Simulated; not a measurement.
# TiO2: interstitial O

What does interstitial O do to the electrons of TiO2 (C2/m host)? The defect is relaxed in a supercell and its densities are compared with the perfect crystal's.

Program: an electronic-structure code. Level of theory: DFT PBE, scalar-relativistic, plane waves, PAW. These are calculated values, not measurements.

## Step 1: The structure to begin with

It takes space group C2/m (No. 12, monoclinic). The conventional cell has a = 12.307 Å, b = 3.767 Å, c = 6.616 Å, α = 90.00°, β = 106.95°, γ = 90.00°. Around Ti (site symmetry m) lie 5 O at 1.78 to 2.03 Å. Around Ti (site symmetry m) lie 6 O at 1.86 to 2.16 Å. O (site symmetry m) is surrounded by 3 Ti at 1.86 to 2.16 Å. O (site symmetry m) is surrounded by 3 Ti at 1.94 to 2.03 Å. O (site symmetry m) is surrounded by 2 Ti at 1.78 to 1.87 Å. Around O (site symmetry m) lie 3 Ti at 1.96 to 2.16 Å.

Coordinates:

```xyz
48
Lattice="0.0000 -7.5339 0.0000 -4.2253 -1.8835 -6.3290 8.0819 -1.8835 -6.3290" Properties=species:S:1:pos:R:3 pbc="T T T"
Ti    0.0721   -3.7669   -8.1249
Ti    0.0721   -7.5339   -8.1249
Ti    6.2257   -5.6504   -8.1249
Ti    6.2257   -9.4173   -8.1249
Ti    3.7166   -3.7669   -8.1618
Ti    1.7883   -3.7669   -1.8329
Ti    3.7166   -7.5339   -8.1618
Ti    1.7883   -7.5339   -1.8329
Ti   -2.3690   -1.8835   -4.5331
Ti   -2.3690   -5.6504   -4.5330
Ti    3.7846   -3.7669   -4.5331
Ti    3.7846   -7.5339   -4.5331
Ti    2.0684   -3.7669  -10.8251
Ti    0.1400   -3.7669   -4.4961
Ti    2.0684   -7.5339  -10.8251
Ti    0.1400   -7.5339   -4.4961
O     3.8614   -3.7669  -10.3163
O     1.9330   -3.7669   -3.9874
O     3.8614   -7.5339  -10.3163
O     1.9330   -7.5339   -3.9874
O     2.2650   -1.8835   -1.8569
O     2.2650   -5.6504   -1.8569
O     4.1933   -5.6504   -8.1859
O     4.1933   -9.4173   -8.1859
O    -2.5998   -1.8835   -6.2992
O    -2.5998   -5.6504   -6.2992
O     3.5538   -3.7669   -6.2992
O     3.5538   -7.5339   -6.2992
O     1.9236   -3.7669   -8.6706
O    -0.0047   -3.7669   -2.3416
O     1.9236   -7.5339   -8.6706
O    -0.0047   -7.5339   -2.3416
O     4.1690   -1.8835   -4.1297
O    -1.9846   -3.7669   -4.1297
O     4.1690   -5.6504   -4.1297
O    -1.9846   -7.5339   -4.1297
O     0.3029   -3.7669   -6.3588
O     0.3029   -7.5339   -6.3588
O     6.4565   -5.6504   -6.3588
O     6.4565   -9.4173   -6.3588
O     5.8412   -3.7669   -8.5283
O    -0.3124   -5.6504   -8.5283
O     5.8412   -7.5339   -8.5283
O    -0.3124   -9.4173   -8.5283
O    -0.3367   -1.8835   -4.4721
O    -0.3367   -5.6504   -4.4721
O     1.5916   -5.6504  -10.8010
O     1.5917   -9.4173  -10.8010
```

The runs take a perfect supercell of 48 atoms; the defect goes to fractional position (1.000, 0.417, 0.583).

## Step 2: The perfect supercell

input.yaml

```yaml
crystal:
  lattice:
    - [0.0, -7.533873, 0.0]
    - [-4.225251, -1.883468, -6.328967]
    - [8.081903, -1.883468, -6.328967]
  atoms:
    - { symbol: Ti, position: [0.17906, 0.837166, 0.446595] }
    - { symbol: Ti, position: [0.67906, 0.837166, 0.446595] }
    - { symbol: Ti, position: [0.42906, 0.337166, 0.946595] }
    - { symbol: Ti, position: [0.92906, 0.337166, 0.946595] }
    - { symbol: Ti, position: [0.1776, 0.544871, 0.74473] }
    - { symbol: Ti, position: [0.4276, 0.044871, 0.24473] }
    - { symbol: Ti, position: [0.6776, 0.544871, 0.74473] }
    - { symbol: Ti, position: [0.9276, 0.044871, 0.24473] }
    - { symbol: Ti, position: [0.07094, 0.662834, 0.053405] }
    - { symbol: Ti, position: [0.570941, 0.662832, 0.053405] }
    - { symbol: Ti, position: [0.32094, 0.162834, 0.553405] }
    - { symbol: Ti, position: [0.82094, 0.162834, 0.553405] }
    - { symbol: Ti, position: [0.0724, 0.955129, 0.75527] }
    - { symbol: Ti, position: [0.3224, 0.455129, 0.25527] }
    - { symbol: Ti, position: [0.5724, 0.955129, 0.75527] }
    - { symbol: Ti, position: [0.8224, 0.455129, 0.25527] }
    - { symbol: O, position: [0.092495, 0.756657, 0.873363] }
    - { symbol: O, position: [0.342495, 0.256657, 0.373363] }
    - { symbol: O, position: [0.592495, 0.756657, 0.873363] }
    - { symbol: O, position: [0.842495, 0.256657, 0.373363] }
    - { symbol: O, position: [0.176651, 0.008628, 0.284768] }
    - { symbol: O, position: [0.676651, 0.008629, 0.284768] }
    - { symbol: O, position: [0.426651, 0.508629, 0.784768] }
    - { symbol: O, position: [0.926651, 0.508629, 0.784767] }
    - { symbol: O, position: [0.001177, 0.864835, 0.130457] }
    - { symbol: O, position: [0.501177, 0.864834, 0.130457] }
    - { symbol: O, position: [0.251177, 0.364834, 0.630457] }
    - { symbol: O, position: [0.751177, 0.364834, 0.630457] }
    - { symbol: O, position: [0.157505, 0.743343, 0.626637] }
    - { symbol: O, position: [0.407505, 0.243342, 0.126637] }
    - { symbol: O, position: [0.657505, 0.743342, 0.626637] }
    - { symbol: O, position: [0.907505, 0.243342, 0.126637] }
    - { symbol: O, position: [0.086875, 0.089738, 0.562762] }
    - { symbol: O, position: [0.336875, 0.589738, 0.062762] }
    - { symbol: O, position: [0.586875, 0.089738, 0.562762] }
    - { symbol: O, position: [0.836875, 0.589739, 0.062761] }
    - { symbol: O, position: [0.248823, 0.635165, 0.369543] }
    - { symbol: O, position: [0.748823, 0.635166, 0.369543] }
    - { symbol: O, position: [0.498823, 0.135165, 0.869543] }
    - { symbol: O, position: [0.998823, 0.135165, 0.869543] }
    - { symbol: O, position: [0.163125, 0.410261, 0.937239] }
    - { symbol: O, position: [0.413125, 0.910261, 0.437239] }
    - { symbol: O, position: [0.663125, 0.410261, 0.937239] }
    - { symbol: O, position: [0.913125, 0.910261, 0.437239] }
    - { symbol: O, position: [0.073349, 0.491372, 0.215232] }
    - { symbol: O, position: [0.573349, 0.491371, 0.215232] }
    - { symbol: O, position: [0.323349, 0.991371, 0.715232] }
    - { symbol: O, position: [0.823349, 0.991371, 0.715233] }
basis:
  ecutwfc: 420
  fft_grid_basis: typed
kpoints:
  mp_grid: { grid: [2, 2, 1] }
hamiltonian:
  xc: pbe
  pseudopotentials: { kind: paw }
scf:
  occupations: { method: gaussian, width: 0.05 }
output:
  forces: true
  stress: false
  eigenvalues: true
  bader: false
  write_density: true
  volumetric_format: npy
```

Run with:

```
$ dft run input.yaml --threads 4 --pin off --max-ram 10240MiB --backend cpu --events-out ev --progress --plain --runs-dir out
```

The log of the run, shortened:

```text
Warning: the atoms were moved onto the symmetric positions of the space group found under crystal.symmetry.tolerance 1.0e-5 (fractional; no operation is sought that the atoms, as they stand in a round, miss by more than twice it, and no atom is moved by as much as it), and the run uses [...]
Warning: RAYON_NUM_THREADS=4 ignored (pool sized by the plan → 4); use --threads N
[...]
Pseudopotentials: kind: paw
Pseudopotential: Ti, paw, valence charge 12, recommended cutoff 420 eV (normal), Ti.paw
Pseudopotential: O, paw, valence charge 6, recommended cutoff 420 eV (normal), O.paw
Functional definition: PBE
[...]
Crystal: 48 atoms, lattice volume = 586.825 Å³
Basis set: ecut = 420 eV, 11453 PW (Γ), exchange–correlation on 108×108×144 points (8 copies of the dense FFT grid, shifted against one another)
[...]
k-points: 4
[...]
SCF iter   1: F=—  HF=-58220.289552 eV  |F-HF|=—  |Δ(HF+E_count)|=         —  Δρ=4.85e-3  dr2=1.22e-1  ethr=1.77e-3  ⟨swp⟩=5.0  Hψ=3608  notcnv=0  defer=16
[...]
SCF iter  11: F=-58220.280924 eV  HF=-58220.280924 eV  |F-HF|=8.21e-9  |Δ(HF+E_count)|=   6.62e-8  Δρ=2.67e-6  dr2=4.89e-8  ethr=2.60e-11  ⟨swp⟩=9.2  Hψ=3381  notcnv=0
[...]
SCF converged after 11 iterations
Free energy (F): -58220.280924 eV
[...]
E sigma→0 (E₀):  -58220.280924 eV
Fermi energy:    7.523029 eV
[...]
--- Forces (eV/Å), atoms counted from 1 ---
  atom   1  Ti     0.04837198    -0.00816124     0.18209428
  atom   2  Ti     0.04837198    -0.00816124     0.18209428
  atom   3  Ti     0.04837198    -0.00816124     0.18209428
  atom   4  Ti     0.04837198    -0.00816124     0.18209428
  atom   5  Ti    -0.01313677     0.01270152     0.06587436
  atom   6  Ti    -0.01313677     0.01270152     0.06587436
  atom   7  Ti    -0.01313677     0.01270152     0.06587436
  atom   8  Ti    -0.01313677     0.01270152     0.06587436
[...]
--- Band table (eV) ---
[...]
```

Wall time 9.1 s (4 threads of Intel Xeon Platinum 8124M at 3.00GHz (Skylake/Cascade Lake), shared host); peak memory 2.7 GiB.

## Step 3: Relaxing the defect cell

Atoms within 3.2 Å of the site are nudged at random by about 0.03 Å, and the nearest get small starting moments, so that symmetry and spin can break.

input.yaml

```yaml
crystal:
  lattice:
    - [0.0, -7.533873, 0.0]
    - [-4.225251, -1.883468, -6.328967]
    - [8.081903, -1.883468, -6.328967]
  atoms:
    - { symbol: Ti, position: [0.17906, 0.837166, 0.446595] }
    - { symbol: Ti, position: [0.67906, 0.837166, 0.446595] }
    - { symbol: Ti, position: [0.42906, 0.337166, 0.946595] }
    - { symbol: Ti, position: [0.92906, 0.337166, 0.946595] }
    - { symbol: Ti, position: [0.1788258304, 0.5467465553, 0.7482809863] }
    - { symbol: Ti, position: [0.4276, 0.044871, 0.24473] }
    - { symbol: Ti, position: [0.6788340227, 0.5473717006, 0.7483830409] }
    - { symbol: Ti, position: [0.9276, 0.044871, 0.24473] }
    - { symbol: Ti, position: [0.07094, 0.662834, 0.053405] }
    - { symbol: Ti, position: [0.570941, 0.662832, 0.053405] }
    - { symbol: Ti, position: [0.3215949682, 0.1626722759, 0.55280909] }
    - { symbol: Ti, position: [0.8200452385, 0.1575407161, 0.5553335812] }
    - { symbol: Ti, position: [0.0724, 0.955129, 0.75527] }
    - { symbol: Ti, position: [0.3224, 0.455129, 0.25527] }
    - { symbol: Ti, position: [0.5724, 0.955129, 0.75527] }
    - { symbol: Ti, position: [0.8224, 0.455129, 0.25527] }
    - { symbol: O, position: [0.092495, 0.756657, 0.873363] }
    - { symbol: O, position: [0.3502531642, 0.2573545456, 0.3703731337] }
    - { symbol: O, position: [0.592495, 0.756657, 0.873363] }
    - { symbol: O, position: [0.8385599603, 0.2555116484, 0.3752788815] }
    - { symbol: O, position: [0.176651, 0.008628, 0.284768] }
    - { symbol: O, position: [0.676651, 0.008629, 0.284768] }
    - { symbol: O, position: [0.426651, 0.508629, 0.784768] }
    - { symbol: O, position: [0.9159309025, 0.5109925496, 0.7881718752], spin: 0.5 }
    - { symbol: O, position: [0.001177, 0.864835, 0.130457] }
    - { symbol: O, position: [0.501177, 0.864834, 0.130457] }
    - { symbol: O, position: [0.2548193952, 0.3623419973, 0.6300510103], spin: 0.5 }
    - { symbol: O, position: [0.7513819717, 0.3625233591, 0.6295826029], spin: 0.5 }
    - { symbol: O, position: [0.1527092604, 0.7451134297, 0.6344865671] }
    - { symbol: O, position: [0.407505, 0.243342, 0.126637] }
    - { symbol: O, position: [0.6558362638, 0.7480432289, 0.6272039881] }
    - { symbol: O, position: [0.907505, 0.243342, 0.126637] }
    - { symbol: O, position: [0.0799742372, 0.0860207431, 0.5626590054] }
    - { symbol: O, position: [0.336875, 0.589738, 0.062762] }
    - { symbol: O, position: [0.586875, 0.089738, 0.562762] }
    - { symbol: O, position: [0.836875, 0.589739, 0.062761] }
    - { symbol: O, position: [0.248823, 0.635165, 0.369543] }
    - { symbol: O, position: [0.748823, 0.635166, 0.369543] }
    - { symbol: O, position: [0.498823, 0.135165, 0.869543] }
    - { symbol: O, position: [0.998823, 0.135165, 0.869543] }
    - { symbol: O, position: [0.163125, 0.410261, 0.937239] }
    - { symbol: O, position: [0.413125, 0.910261, 0.437239] }
    - { symbol: O, position: [0.663125, 0.410261, 0.937239] }
    - { symbol: O, position: [0.913125, 0.910261, 0.437239] }
    - { symbol: O, position: [0.073349, 0.491372, 0.215232] }
    - { symbol: O, position: [0.573349, 0.491371, 0.215232] }
    - { symbol: O, position: [0.323349, 0.991371, 0.715232] }
    - { symbol: O, position: [0.823349, 0.991371, 0.715233] }
    - { symbol: O, position: [0.996842031, 0.4217581659, 0.584806125], spin: 0.5 }
magnetization:
  spin_polarized: true
basis:
  ecutwfc: 420
  fft_grid_basis: typed
kpoints:
  mp_grid: { grid: [2, 2, 1] }
hamiltonian:
  xc: pbe
  pseudopotentials: { kind: paw }
scf:
  occupations: { method: gaussian, width: 0.05 }
output:
  forces: true
  stress: false
  eigenvalues: false
  bader: false
  write_density: false
  volumetric_format: npy
  populations: true
relax:
  adjacent_minimum: "off"
  max_steps: 30
  f_tol: 0.05
```

Run with:

```
$ dft run input.yaml --threads 4 --pin off --max-ram 10240MiB --backend cpu --events-out ev --progress --plain --runs-dir out
```

The log of the run:

```text
settings of this run that can trade accuracy for cost: output.eigenvalues: false. Do not mix this run's numbers with those of runs without the same settings; the input reference describes each key
Warning: RAYON_NUM_THREADS=4 ignored (pool sized by the plan → 4); use --threads N
Engine: dft, x86_64-unknown-linux-gnu
Pseudopotentials: kind: paw
Pseudopotential: Ti, paw, valence charge 12, recommended cutoff 420 eV (normal), Ti.paw
Pseudopotential: O, paw, valence charge 6, recommended cutoff 420 eV (normal), O.paw
Functional definition: PBE
  parameter kappa = 0.804
  parameter beta = 0.06672455060314922
  exchange = pbe_x(kappa = kappa, mu = beta*pi^2/3)
  correlation = pbe_c(beta = beta)
Crystal: 49 atoms, lattice volume = 586.825 Å³
Basis set: ecut = 420 eV, 11453 PW (Γ), exchange–correlation on 108×108×144 points (8 copies of the dense FFT grid, shifted against one another)
Bands: 245, of which v1, the nominal top of the filled ones, is band 195 counted from 1 (194 counted from 0)
Symmetry: 1 space group operations
Space group: P1 (ITA 1), of the structure as read, at distance tolerance 8.4e-5 Å
Magnetic group: BNS 1.1 (UNI 1), of the structure as read, at distance tolerance 8.4e-5 Å
k-points: 4
Non-local potential: Ti, projectors of the file, l = 0: 3, l = 1: 2, l = 2: 3, l = 3: 1
Non-local potential: O, projectors of the file, l = 0: 2, l = 1: 2, l = 2: 1
PAW form: soft (Blöchl's): semilocal exchange-correlation on the pseudo side does not see the compensation charge
PAW one-centre angular grid: Ti, 590 points (default); XC on 64 Gauss nodes
PAW one-centre angular grid: O, 110 points (default); XC on 64 Gauss nodes
Initial density: superposition of atomic densities (chi_scale 0.1, normalization cell, long waves kept (reshape's long-wave potential 0.30 eV rms))
Starting moments: Σ|m| = 2 μB on 4 of 49 sites
Initial wavefunctions: pseudopotential atomic-orbital guess
Functional: x = pbe(κ = 0.804, μ = 0.2195149727645171), c = pbe(β = 0.06672455060314922)
SCF iter   1: F=—  HF=-58774.136311 eV  |F-HF|=—  |Δ(HF+E_count)|=         —  Δρ=5.12e-2 (↑4.64e-2 ↓5.12e-2)  dr2=1.03e2  dr2_m=5.68e-1  M=1.179 μB ∫|m|=1.966 μB  β_m=0.30  ethr=3.10e-3  ⟨swp⟩=5.0  Hψ=7330  notcnv=0  defer=4
Mixer restart at iter 1: flushing history
preconditioner: auto → Kerker (q_TF=auto, 2.549 Å⁻¹)  [metal: Δε(μ)=0.037 eV  Ē_g=9.635 eV  σ=0.050 eV  W_gap=0.39  n_scr=158 (ndim 8)  ℏωp=24.8 eV  f_vac=0.037  D(μ)=11.22/eV (n_scr^D=64)]
spin=Collinear: Kerker preconditioning applied to the charge; magnetization (m = ρ↑ − ρ↓) channel mixes plain (no charge-response kernel on spin).
SCF iter   2: F=—  HF=-58780.159015 eV  |F-HF|=—  |Δ(HF+E_count)|=    6.02e0  Δρ=2.63e-2 (↑2.58e-2 ↓2.63e-2)  dr2=2.77e1  dr2_m=6.12e-1  M=1.001 μB ∫|m|=1.579 μB  β_m=0.39  ethr=3.10e-3  ⟨swp⟩=3.8  Hψ=3306  notcnv=0  defer=283
preconditioner: auto → Resta (q_TF=auto, 2.549 Å⁻¹)  ε∞=7.7  [insulator: Δε(μ)=0.171 eV  Ē_g=9.619 eV  σ=0.050 eV  W_gap=0.98  n_scr=158 (ndim 8)  ℏωp=24.8 eV  f_vac=0.037  D(μ)=0.62/eV (n_scr^D=0)  ε∞_Penn≈7.7]
spin=Collinear: Resta preconditioning applied to the charge; magnetization (m = ρ↑ − ρ↓) channel mixes plain (no charge-response kernel on spin).
SCF iter   3: F=—  HF=-58778.543911 eV  |F-HF|=—  |Δ(HF+E_count)|=    1.62e0  Δρ=1.77e-2 (↑1.77e-2 ↓1.67e-2)  dr2=7.03e0  dr2_m=4.61e-1  M=1.699 μB ∫|m|=1.883 μB  β_m=0.51  ethr=3.10e-3  ⟨swp⟩=3.2  Hψ=3306  notcnv=0  defer=298
SCF iter   4: F=—  HF=-58780.237691 eV  |F-HF|=—  |Δ(HF+E_count)|=    1.69e0  Δρ=1.33e-2 (↑1.33e-2 ↓1.07e-2)  dr2=2.62e0  dr2_m=3.13e-1  M=1.962 μB ∫|m|=2.054 μB  β_m=0.64  ethr=1.80e-3  ⟨swp⟩=2.0  Hψ=3259  notcnv=0  defer=317
SCF iter   5: F=—  HF=-58781.039616 eV  |F-HF|=—  |Δ(HF+E_count)|=   8.02e-1  Δρ=5.93e-3 (↑5.93e-3 ↓5.92e-3)  dr2=7.09e-1  dr2_m=1.49e-2  M=2.000 μB ∫|m|=2.098 μB  β_m=0.62  ethr=6.73e-4  ⟨swp⟩=2.6  Hψ=3610  notcnv=0  defer=317
[... 115 lines left out ...]
    - { symbol: O, position: [0.8367058283995614, 0.253673238454587, 0.37428437242383567] }
    - { symbol: O, position: [0.17583239553101027, 0.007271917016355656, 0.28820270843000473] }
    - { symbol: O, position: [0.6771948863360687, 0.003580669939924175, 0.286636239141392] }
    - { symbol: O, position: [0.4256337870005176, 0.5086808026411891, 0.7882833136260747] }
    - { symbol: O, position: [0.925575083347476, 0.5076254388551771, 0.7891854872771511] }
    - { symbol: O, position: [0.0018717342279359894, 0.8627627036426956, 0.13367931905159977] }
    - { symbol: O, position: [0.4997491356668883, 0.8622507894324289, 0.13382319489965927] }
    - { symbol: O, position: [0.2543018287730165, 0.36290013242816443, 0.635510206601221] }
    - { symbol: O, position: [0.7454626622713421, 0.3618449557148885, 0.6364177560755737] }
    - { symbol: O, position: [0.16173597789287092, 0.7429238282833921, 0.6295271932279674] }
    - { symbol: O, position: [0.40705261242453517, 0.2401637203361763, 0.1284100353226782] }
    - { symbol: O, position: [0.65157695846695, 0.743201576678709, 0.6295172103334475] }
    - { symbol: O, position: [0.9082020509728446, 0.24049904655314133, 0.12855951613314065] }
    - { symbol: O, position: [0.08658701090670812, 0.08819567332514022, 0.5649016910231088] }
    - { symbol: O, position: [0.33637624773595076, 0.5889382141625027, 0.06480813395312254] }
    - { symbol: O, position: [0.5861555616626876, 0.08969727162846597, 0.5651289882551848] }
    - { symbol: O, position: [0.8361611381003332, 0.5894064270796682, 0.06526284404017568] }
    - { symbol: O, position: [0.2526677933545003, 0.6346640292237984, 0.3685291649823794] }
    - { symbol: O, position: [0.7451212029969942, 0.6338113635897191, 0.3689069166659135] }
    - { symbol: O, position: [0.4992356486230367, 0.13487201620178957, 0.8699755832076941] }
    - { symbol: O, position: [0.9977233015768903, 0.13431747669231964, 0.8701030757474498] }
    - { symbol: O, position: [0.1633584917306311, 0.4073991870074498, 0.9390068223321496] }
    - { symbol: O, position: [0.41312343211475033, 0.9078224233604819, 0.43898001540037057] }
    - { symbol: O, position: [0.662790901020264, 0.4082724742181067, 0.9394440921729502] }
    - { symbol: O, position: [0.9129593283982742, 0.9078245252004936, 0.4391194601782334] }
    - { symbol: O, position: [0.07354162529106234, 0.48957544329868063, 0.2157413100656219] }
    - { symbol: O, position: [0.5736914295352485, 0.48900682476265817, 0.21567702135813124] }
    - { symbol: O, position: [0.32226066349314436, 0.993216015617677, 0.7169328456307285] }
    - { symbol: O, position: [0.8233813701808963, 0.9902434268390422, 0.7158727828008228] }
    - { symbol: O, position: [0.9982453875941388, 0.4898917109012012, 0.5065477982133696] }
--- Löwdin populations: 49 sites ---
  site symbol       q [e]    m [muB]
     0     Ti     10.6518    -0.0014
     1     Ti     10.6509    -0.0011
     2     Ti     10.6548     0.0001
     3     Ti     10.6560    -0.0010
     4     Ti     10.6366    -0.0031
     5     Ti     10.6382    -0.0005
     6     Ti     10.6364    -0.0035
     7     Ti     10.6398    -0.0006
     8     Ti     10.6558    -0.0006
     9     Ti     10.6544     0.0001
    10     Ti     10.6503    -0.0024
    11     Ti     10.6512    -0.0029
    12     Ti     10.6399    -0.0007
    13     Ti     10.6369    -0.0030
    14     Ti     10.6380    -0.0006
    15     Ti     10.6367    -0.0033
    16      O      6.6451     0.0003
    17      O      6.6358     0.0027
    18      O      6.6453    -0.0001
    19      O      6.6357     0.0026
    20      O      6.6544     0.0007
    21      O      6.6504     0.0014
    22      O      6.6483     0.0067
    23      O      6.6492     0.0040
    24      O      6.5409     0.0003
    25      O      6.5405    -0.0000
    26      O      6.5250     0.0681
    27      O      6.5249     0.0737
    28      O      6.6357     0.0018
    29      O      6.6444    -0.0000
    30      O      6.6357     0.0020
    31      O      6.6447     0.0003
    32      O      6.7014     0.0033
    33      O      6.7067     0.0004
    34      O      6.7019     0.0033
    35      O      6.7065     0.0005
    36      O      6.5298     0.0484
    37      O      6.5279     0.0535
    38      O      6.5406    -0.0001
    39      O      6.5411     0.0005
    40      O      6.7070     0.0005
    41      O      6.7031     0.0023
    42      O      6.7076     0.0004
    43      O      6.7029     0.0021
    44      O      6.6506     0.0040
    45      O      6.6482     0.0042
    46      O      6.6505     0.0013
    47      O      6.6539     0.0010
    48      O      6.1594     1.7404
  spilling = 0.003276 (of n_electrons = 390.000000)
settings of this run that can trade accuracy for cost: output.eigenvalues: false. Do not mix this run's numbers with those of runs without the same settings; the input reference describes each key
```

It took 2.5 min on 4 threads of Intel Xeon Platinum 8124M at 3.00GHz (Skylake/Cascade Lake), shared host; peak memory 3.1 GiB.

| step | energy from step 1 (eV) | largest force component (eV/Å) |
| --- | --- | --- |
| 1 | 0.000 | 2.090 |
| 2 | -0.673 | 1.294 |
| 3 | -0.963 | 0.554 |
| 4 | -1.058 | 0.197 |
| 5 | -1.097 | 0.112 |
| 6 | -1.108 | 0.030 |

(Continued in part 2 of 3.)
